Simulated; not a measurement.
# Zr5GaSn3: energies, forces and stress near the listed structure

How do energy, forces, pressure and gap of Zr5GaSn3 change under further strains and shifts? Each case is one self-consistent run.

Method: DFT PBEsol, scalar-relativistic, plane waves, PAW.

**1. Starting point**

It takes space group P6_3/mcm (No. 193, hexagonal). The conventional cell has a = 8.660 Å, b = 8.660 Å, c = 5.879 Å, α = 90.00°, β = 90.00°, γ = 120.00°. Around Zr (site symmetry 32) lie 2 Zr at 2.94 Å and 6 Sn at 3.06 Å. Around Zr (site symmetry m2m) lie 2 Ga at 2.81 Å and 5 Sn at 2.90 to 3.10 Å. Ga (site symmetry -3m) has 6 Zr at 2.81 Å and 2 Ga at 2.94 Å as nearest neighbours. Around Sn (site symmetry m2m) lie 9 Zr at 2.90 to 3.10 Å.

As a file:

```cif
data_structure
_symmetry_space_group_name_H-M 'P 1'
_symmetry_Int_Tables_number 1
_cell_length_a 8.6599
_cell_length_b 8.6599
_cell_length_c 5.8794
_cell_angle_alpha 90.000
_cell_angle_beta 90.000
_cell_angle_gamma 120.000
_cell_volume 381.85
loop_
_atom_site_label
_atom_site_type_symbol
_atom_site_fract_x
_atom_site_fract_y
_atom_site_fract_z
_atom_site_occupancy
Zr1 Zr 0.33333 0.66667 0.00000 1
Zr2 Zr 0.66667 0.33333 0.50000 1
Zr3 Zr 0.66667 0.33333 0.00000 1
Zr4 Zr 0.33333 0.66667 0.50000 1
Zr5 Zr 0.27640 0.00000 0.25000 1
Zr6 Zr 0.27640 0.27640 0.75000 1
Zr7 Zr 0.00000 0.27640 0.25000 1
Zr8 Zr 0.72360 0.00000 0.75000 1
Zr9 Zr 0.72360 0.72360 0.25000 1
Zr10 Zr 0.00000 0.72360 0.75000 1
Ga1 Ga 0.00000 0.00000 0.00000 1
Ga2 Ga 0.00000 0.00000 0.50000 1
Sn1 Sn 0.61170 0.00000 0.25000 1
Sn2 Sn 0.61170 0.61170 0.75000 1
Sn3 Sn 0.00000 0.61170 0.25000 1
Sn4 Sn 0.38830 0.00000 0.75000 1
Sn5 Sn 0.38830 0.38830 0.25000 1
Sn6 Sn 0.00000 0.38830 0.75000 1
```

The structure comes from the Crystallography Open Database.

**2. Quick check of gap, pressure and forces**

input.yaml

```yaml
crystal:
  lattice:
    - [8.6599, 0.0, 0.0]
    - [-4.32995, 7.4996933942, 0.0]
    - [0.0, 0.0, 5.8794]
  atoms:
    - { symbol: Zr, position: [0.3333333333, 0.6666666667, 0.0] }
    - { symbol: Zr, position: [0.6666666667, 0.3333333333, 0.5] }
    - { symbol: Zr, position: [0.6666666667, 0.3333333333, 0.0] }
    - { symbol: Zr, position: [0.3333333333, 0.6666666667, 0.5] }
    - { symbol: Zr, position: [0.2764, 0.0, 0.25] }
    - { symbol: Zr, position: [0.2764, 0.2764, 0.75] }
    - { symbol: Zr, position: [0.0, 0.2764, 0.25] }
    - { symbol: Zr, position: [0.7236, 0.0, 0.75] }
    - { symbol: Zr, position: [0.7236, 0.7236, 0.25] }
    - { symbol: Zr, position: [0.0, 0.7236, 0.75] }
    - { symbol: Ga, position: [0.0, 0.0, 0.0] }
    - { symbol: Ga, position: [0.0, 0.0, 0.5] }
    - { symbol: Sn, position: [0.6117, 0.0, 0.25] }
    - { symbol: Sn, position: [0.6117, 0.6117, 0.75] }
    - { symbol: Sn, position: [0.0, 0.6117, 0.25] }
    - { symbol: Sn, position: [0.3883, 0.0, 0.75] }
    - { symbol: Sn, position: [0.3883, 0.3883, 0.25] }
    - { symbol: Sn, position: [0.0, 0.3883, 0.75] }
basis:
  ecutwfc: 420
kpoints:
  mp_grid: { grid: [3, 3, 4] }
hamiltonian:
  xc: pbesol
scf:
  occupations: { method: gaussian, width: 0.1 }
output:
  forces: true
  stress: true
  eigenvalues: true
```

Started as:

```sh
> dft run input.yaml --threads 4 --pin off --max-ram 7168MiB --backend cpu --events-out ev --progress --plain --runs-dir out
```

What it wrote (excerpt; [...] marks lines left out):

```text
Warning: RAYON_NUM_THREADS=4 ignored (pool sized by the plan → 4); use --threads N
[...]
Pseudopotentials: kind: paw
Pseudopotential: Zr, paw, valence charge 12, recommended cutoff 420 eV (normal), Zr.paw
Pseudopotential: Ga, paw, valence charge 13, recommended cutoff 420 eV (normal), Ga.paw
Pseudopotential: Sn, paw, valence charge 14, recommended cutoff 420 eV (normal), Sn.paw
Functional definition: PBEsol
[...]
Crystal: 18 atoms, lattice volume = 381.847 Å³
Basis set: ecut = 420 eV, 7477 PW (Γ), exchange–correlation on 120×120×80 points (8 copies of the dense FFT grid, shifted against one another)
Bands: 138, of which v1, the nominal top of the filled ones, is band 115 counted from 1 (114 counted from 0)
Symmetry: 24 space group operations
Space group: P63/mcm (ITA 193), of the structure as read, at distance tolerance 7.3e-5 Å
k-points: 9 of 36
[...]
SCF iter   1: F=—  HF=-84484.396636 eV  |F-HF|=—  |Δ(HF+E_count)|=         —  Δρ=6.93e-3  dr2=9.48e-1  ethr=1.77e-3  ⟨swp⟩=6.1  Hψ=5025  notcnv=0
[...]
SCF iter   9: F=-84484.282270 eV  HF=-84484.282270 eV  |F-HF|=6.65e-9  |Δ(HF+E_count)|=   4.72e-8  Δρ=9.86e-7  dr2=7.70e-9  ethr=4.35e-11  ⟨swp⟩=10.6  Hψ=4867  notcnv=0
[...]
SCF converged after 9 iterations
Free energy (F): -84484.282270 eV
[...]
E sigma→0 (E₀):  -84484.247596 eV
Entropy (-TS):   -0.069348 eV (-3.853 meV/atom)
Fermi energy:    14.025741 eV
[...]
--- Forces (eV/Å), atoms counted from 1 ---
  atom   1  Zr     0.00000000     0.00000000     0.00000000
  atom   2  Zr    -0.00000000     0.00000000     0.00000000
  atom   3  Zr    -0.00000000    -0.00000000    -0.00000000
  atom   4  Zr     0.00000000     0.00000000    -0.00000000
  atom   5  Zr    -1.00936693    -0.00000000     0.00000000
  atom   6  Zr    -0.50468347    -0.87413740     0.00000000
  atom   7  Zr     0.50468347    -0.87413740     0.00000000
  atom   8  Zr     1.00936693     0.00000000     0.00000000
[...]
--- Stress (GPa, compression-positive) ---
       -1.591264       0.000000       0.000000
       -0.000000      -1.591264       0.000000
        0.000000       0.000000      -3.557550
  P = ⅓ Tr σ = -2.2467 GPa (-22.467 kbar)
--- Band table (eV; the first three rows and the last of 9) ---
[...]
```

Run time: 9.5 s. Hardware: 4 threads of Arm Neoverse V1, shared host; peak memory 1.6 GiB.

From the probe: pressure -2.2 GPa, largest force 1.01 eV/Å, gap on this mesh none (metal). The gap decides the next run's mesh: 6×6×6 points.

**3. The listed cell as it stands**

Edit input.yaml of step 2 so:

```diff
@@ -27,3 +27,3 @@
 kpoints:
-  mp_grid: { grid: [3, 3, 4] }
+  mp_grid: { grid: [6, 6, 6] }
 hamiltonian:
@@ -36 +36,6 @@
   eigenvalues: true
+  populations: true
+  write_density: true
+  write_potential: true
+  elf: true
+  volumetric_format: npy
```

Started as:

```sh
> dft run input.yaml --threads 4 --pin off --max-ram 7168MiB --backend cpu --events-out ev --progress --plain --runs-dir out
```

What it wrote (excerpt; [...] marks lines left out):

```text
Warning: RAYON_NUM_THREADS=4 ignored (pool sized by the plan → 4); use --threads N
[...]
[... 5 set-up lines as earlier in the session ...]
[...]
Crystal: 18 atoms, lattice volume = 381.847 Å³
Basis set: ecut = 420 eV, 7477 PW (Γ), exchange–correlation on 120×120×80 points (8 copies of the dense FFT grid, shifted against one another)
Bands: 138, of which v1, the nominal top of the filled ones, is band 115 counted from 1 (114 counted from 0)
[... 2 set-up lines as earlier in the session ...]
k-points: 28 of 216
[...]
  atom   5  Zr    -1.00826246    -0.00000000     0.00000000
  atom   6  Zr    -0.50413123    -0.87318090     0.00000000
  atom   7  Zr     0.50413123    -0.87318090     0.00000000
  atom   8  Zr     1.00826246     0.00000000     0.00000000
[...]
--- Stress (GPa, compression-positive) ---
       -1.973143      -0.000000       0.000000
       -0.000000      -1.973143       0.000000
        0.000000       0.000000      -2.959702
  P = ⅓ Tr σ = -2.3020 GPa (-23.020 kbar)
--- Band table (eV; the first three rows and the last of 28) ---
[...]
--- Löwdin populations: 18 sites ---
  site symbol       q [e]
     0     Zr     11.7592
     1     Zr     11.7592
     2     Zr     11.7592
     3     Zr     11.7592
     4     Zr     11.6369
     5     Zr     11.6369
     6     Zr     11.6369
     7     Zr     11.6369
     8     Zr     11.6369
     9     Zr     11.6369
    10     Ga     13.4794
    11     Ga     13.4794
    12     Sn     14.2446
    13     Sn     14.2446
    14     Sn     14.2446
    15     Sn     14.2446
    16     Sn     14.2446
    17     Sn     14.2446
  spilling = 0.003110 (of n_electrons = 230.000000)
```

It took 44 s on 4 threads of Arm Neoverse V1, shared host; peak memory 2.1 GiB.

By site:

```
atom  Löwdin electrons
 Zr1             11.76
 Zr2             11.76
 Zr3             11.76
 Zr4             11.76
 Zr5             11.64
 Zr6             11.64
 Zr7             11.64
 Zr8             11.64
 Zr9             11.64
Zr10             11.64
Ga11             13.48
Ga12             13.48
Sn13             14.24
Sn14             14.24
Sn15             14.24
Sn16             14.24
Sn17             14.24
Sn18             14.24
```

The Löwdin counts miss 0.72 of the 230 electrons, which the atomic orbitals do not span, so they are no charges.

Density in a lattice plane of the grid's cell (edges 8.66 and 5.88 Å, at 0.000 of the third edge), which holds Zr and Ga and Sn.

Ten even steps from '0' (0.13 e/Å³) to '9' (52.06 e/Å³):
```
100000000000000000000000
000000000000000000000000
000000000210000000000000
000000000210000000000000
000000000000000000000000
100000000000000000000000
920000000000000000000002
100000000000000000000000
000000000000000000000000
000000000000001200000000
000000000000001200000000
000000000000000000000000
100000000000000000000000
920000000000000000000002
```
Columns run along the first of these edges and rows up along the second, over one cell in 24 and 14 even steps from the bottom left corner. Atoms in the plane (fractional): Zr at (0.28, 0.25), Zr at (0.72, 0.75), Ga at (0.00, 0.00), Ga at (0.00, 0.50), Sn at (0.61, 0.25), Sn at (0.39, 0.75).

ELF in the same plane.

Values, 8 rows by 12 columns:
```
0.24 0.33 0.41 0.44 0.29 0.25 0.35 0.17 0.57 0.70 0.22 0.34
0.46 0.41 0.31 0.35 0.06 0.01 0.33 0.19 0.74 0.30 0.42 0.32
0.24 0.33 0.41 0.44 0.29 0.25 0.35 0.17 0.57 0.70 0.22 0.34
0.52 0.24 0.46 0.17 0.33 0.39 0.31 0.39 0.33 0.17 0.46 0.24
0.24 0.34 0.22 0.70 0.57 0.17 0.35 0.25 0.29 0.44 0.41 0.33
0.46 0.32 0.42 0.30 0.74 0.19 0.33 0.01 0.06 0.35 0.31 0.41
0.24 0.34 0.22 0.70 0.57 0.17 0.35 0.25 0.29 0.44 0.41 0.33
0.52 0.24 0.46 0.17 0.33 0.39 0.31 0.39 0.33 0.17 0.46 0.24
```
Columns run along the first of these edges and rows up along the second, over one cell in 12 and 8 even steps from the bottom left corner. Atoms in the plane (fractional): Zr at (0.28, 0.25), Zr at (0.72, 0.75), Ga at (0.00, 0.00), Ga at (0.00, 0.50), Sn at (0.61, 0.25), Sn at (0.39, 0.75).

Both are smooth fields of the valence electrons: close to the nuclei they are not physical.

Outside the cores ELF peaks at 0.63 beside Sn, off the lines to its neighbours, 1.6 Å from Sn; 0.52 beside Ga, off the lines to its neighbours, 1.4 Å from Ga; 0.46 on the Ga–Ga line, 1.4 Å from Ga.

**4. A further run, with the input changed**

Edit input.yaml of step 3 so:

```diff
@@ -32,10 +32,6 @@
   occupations: { method: gaussian, width: 0.1 }
+  max_iter: 80
 output:
-  forces: true
+  forcess: true
+  eigenvalues: true
   stress: true
-  eigenvalues: true
-  populations: true
-  write_density: true
-  write_potential: true
-  elf: true
-  volumetric_format: npy
```

Started as:

```sh
> dft run input.yaml --threads 4 --pin off --max-ram 7168MiB --backend cpu --events-out ev --progress --plain --runs-dir out
```

What it wrote:

```text
Error: YAML parse error: error: line 35 column 3: unknown field `forcess`, expected one of write_density, write_potential, write_potential_components, volumetric_format, write_bands, fatbands, populations, hubbard, elf, band_densities, bader, dos, optics, efg, charged_corrections, wannier, polarization, topological_invariants, transmission, current_voltage, crpa, pair_interaction, rpa_energy, embedding, core_levels, xc_energy_on_converged_density, boltztrap, local_orbitals, orbitals, eigenstates, states_by_energy, atomic_orbital_hamiltonian, active_space, given_orbital_levels, support_matrices, forces, stress, cutoff_correction, eigenvalues, band_residual_tolerance, publish_guard_bands
  --> <input>:35:3
   |
33 |   max_iter: 80
34 | output:
35 |   forcess: true
   |   ^ unknown field `forcess`, expected one of write_density, write_potential, write_potential_components, volumetric_format, write_bands, fatbands, populations, hubbard, elf, band_densities, bader, dos, optics, efg, charged_corrections, wannier, polarization, topological_invariants, transmission, current_voltage, crpa, pair_interaction, rpa_energy, embedding, core_levels, xc_energy_on_converged_density, boltztrap, local_orbitals, orbitals, eigenstates, states_by_energy, atomic_orbital_hamiltonian, active_space, given_orbital_levels, support_matrices, forces, stress, cutoff_correction, eigenvalues, band_residual_tolerance, publish_guard_bands
36 |   eigenvalues: true
37 |   stress: true
   |
```

Wall time 0.02 s (4 threads of Arm Neoverse V1, shared host); peak memory 0.021 GiB.

**5. Why it ended so**

The program refused the input before any cycle. The line that matters: «line 35 column 3: unknown field `forcess`, expected one of write_density, write_potential, write_potential_components, volumetric_format, ...»

Look at the input: output.forcess is true. One keyword is written wrongly, so the input can't be read.

What to do: write the keyword in its listed form.

**6. A change within a subgroup**

What differs from the listed cell: strain xx, yy, zz, yz, xz, xy = -3.3, -2.6, +3.1, +1.8, -1.0, -0.6 %; atoms moved by 0.06 Å root mean square, at most 0.10 Å.

input.yaml

```yaml
crystal:
  lattice:
    - [8.376548072, -0.05282539, -0.088244381]
    - [-4.2340221657, 7.3335139629, 0.176416782]
    - [-0.059911086, 0.103712616, 6.06048552]
  atoms:
    - { symbol: Zr, position: [0.3357141249, 0.6632147889, -0.0042887636] }
    - { symbol: Zr, position: [0.6700070119, 0.3342416409, 0.5052403089] }
    - { symbol: Zr, position: [0.6642858751, 0.327500664, -0.0042887636] }
    - { symbol: Zr, position: [0.3299929881, 0.664234629, 0.5052403089] }
    - { symbol: Zr, position: [0.2753861328, 0.0059741079, 0.2431908188] }
    - { symbol: Zr, position: [0.2821050979, 0.2780491855, 0.7611846391] }
    - { symbol: Zr, position: [0.0, 0.2761258194, 0.2503170717] }
    - { symbol: Zr, position: [0.7178949021, -0.0040559124, 0.7611846391] }
    - { symbol: Zr, position: [0.7246138672, 0.7305879751, 0.2431908188] }
    - { symbol: Zr, position: [0.0, 0.7137243393, 0.7592379818] }
    - { symbol: Ga, position: [0.0, 0.0012445432, 3.94756e-05] }
    - { symbol: Ga, position: [0.0, -0.0025655283, 0.4850315327] }
    - { symbol: Sn, position: [0.6126968086, 0.0037322832, 0.2497297633] }
    - { symbol: Sn, position: [0.6098835483, 0.615557797, 0.7424947768] }
    - { symbol: Sn, position: [0.0, 0.614501356, 0.2538423613] }
    - { symbol: Sn, position: [0.3901164517, 0.0056742487, 0.7424947768] }
    - { symbol: Sn, position: [0.3873031914, 0.3910354745, 0.2497297633] }
    - { symbol: Sn, position: [0.0, 0.3812225882, 0.7564284903] }
basis:
  ecutwfc: 420
kpoints:
  mp_grid: { grid: [4, 4, 6] }
hamiltonian:
  xc: pbesol
scf:
  occupations: { method: gaussian, width: 0.1 }
output:
  forces: true
  stress: true
  eigenvalues: true
  populations: true
```

Started as:

```sh
> dft run input.yaml --threads 4 --pin off --max-ram 7168MiB --backend cpu --events-out ev --progress --plain --runs-dir out
```

What it wrote (excerpt; [...] marks lines left out):

```text
Warning: 1 symmetry operations that the atoms keep within the bar at which the run's group was sought (crystal.symmetry.tolerance 1.0e-5, or twice it) were not taken beside the 1 unitary ones that the detection took (of a slab, those that keep its plane). If the more symmetric cell is [...]
Warning: RAYON_NUM_THREADS=4 ignored (pool sized by the plan → 4); use --threads N
[...]
[... 5 set-up lines as earlier in the session ...]
[...]
Crystal: 18 atoms, lattice volume = 370.785 Å³
Basis set: ecut = 420 eV, 7189 PW (Γ), exchange–correlation on 120×120×90 points (8 copies of the dense FFT grid, shifted against one another)
Bands: 138, of which v1, the nominal top of the filled ones, is band 115 counted from 1 (114 counted from 0)
Symmetry: 1 space group operations
[...]
  atom   2  Zr    -0.10991514     0.14738881    -0.41173411
  atom   3  Zr    -0.19141583     0.62337475     0.37346159
  atom   4  Zr    -0.07268664     0.16887126    -0.41172592
  atom   5  Zr    -0.67887220    -0.23306984    -0.00608937
  atom   6  Zr    -0.97248155    -1.32089700    -0.36971056
  atom   7  Zr     0.44142412    -0.76453963    -0.00042590
  atom   8  Zr     1.63007073     0.18173646    -0.36969214
[...]
--- Stress (GPa, compression-positive) ---
        6.728922       0.851652       1.330162
        0.851652       5.746060      -2.302612
        1.330162      -2.302612      -5.046283
  P = ⅓ Tr σ = 2.4762 GPa (24.762 kbar)
--- Band table (eV; the first three rows and the last of 52) ---
[...]
--- Löwdin populations: 18 sites ---
  site symbol       q [e]
     0     Zr     11.7755
     1     Zr     11.7625
     2     Zr     11.7755
     3     Zr     11.7625
     4     Zr     11.6933
     5     Zr     11.6888
     6     Zr     11.6903
     7     Zr     11.6888
     8     Zr     11.6933
     9     Zr     11.6601
    10     Ga     13.4395
    11     Ga     13.4320
    12     Sn     14.2134
    13     Sn     14.1939
    14     Sn     14.2307
    15     Sn     14.1939
    16     Sn     14.2134
    17     Sn     14.1957
  spilling = 0.003031 (of n_electrons = 230.000000)
```

Run time: 2.3 min. Hardware: 4 threads of Arm Neoverse V1, shared host; peak memory 2.4 GiB.

Per atom:

```
atom  Löwdin electrons
 Zr1             11.78
 Zr2             11.76
 Zr3             11.78
 Zr4             11.76
 Zr5             11.69
 Zr6             11.69
 Zr7             11.69
 Zr8             11.69
 Zr9             11.69
Zr10             11.66
Ga11             13.44
Ga12             13.43
Sn13             14.21
Sn14             14.19
Sn15             14.23
Sn16             14.19
Sn17             14.21
Sn18             14.20
```

The Löwdin counts miss 0.70 of the 230 electrons, which the atomic orbitals do not span, so they are no charges.

**7. Summary of results**

```
step                        case  energy (meV/atom)  pressure (GPa)  largest force (eV/Å)  gap on the mesh (eV)
                     listed cell                  0            -2.3                  1.01                  0.00
   6  a change within a subgroup             +55.8*             2.5                  1.88                  0.00
```

Energies are counted from the listed cell, with the smearing taken to zero; a star marks another k mesh, which can shift energies by itself, so starred rows don't rank against the others. A gap of 0.00 means none on the mesh at this level.

What this shows: The listed cell carries -2.3 GPa and forces up to 1.01 eV/Å at this level, so it is not this functional's equilibrium. 
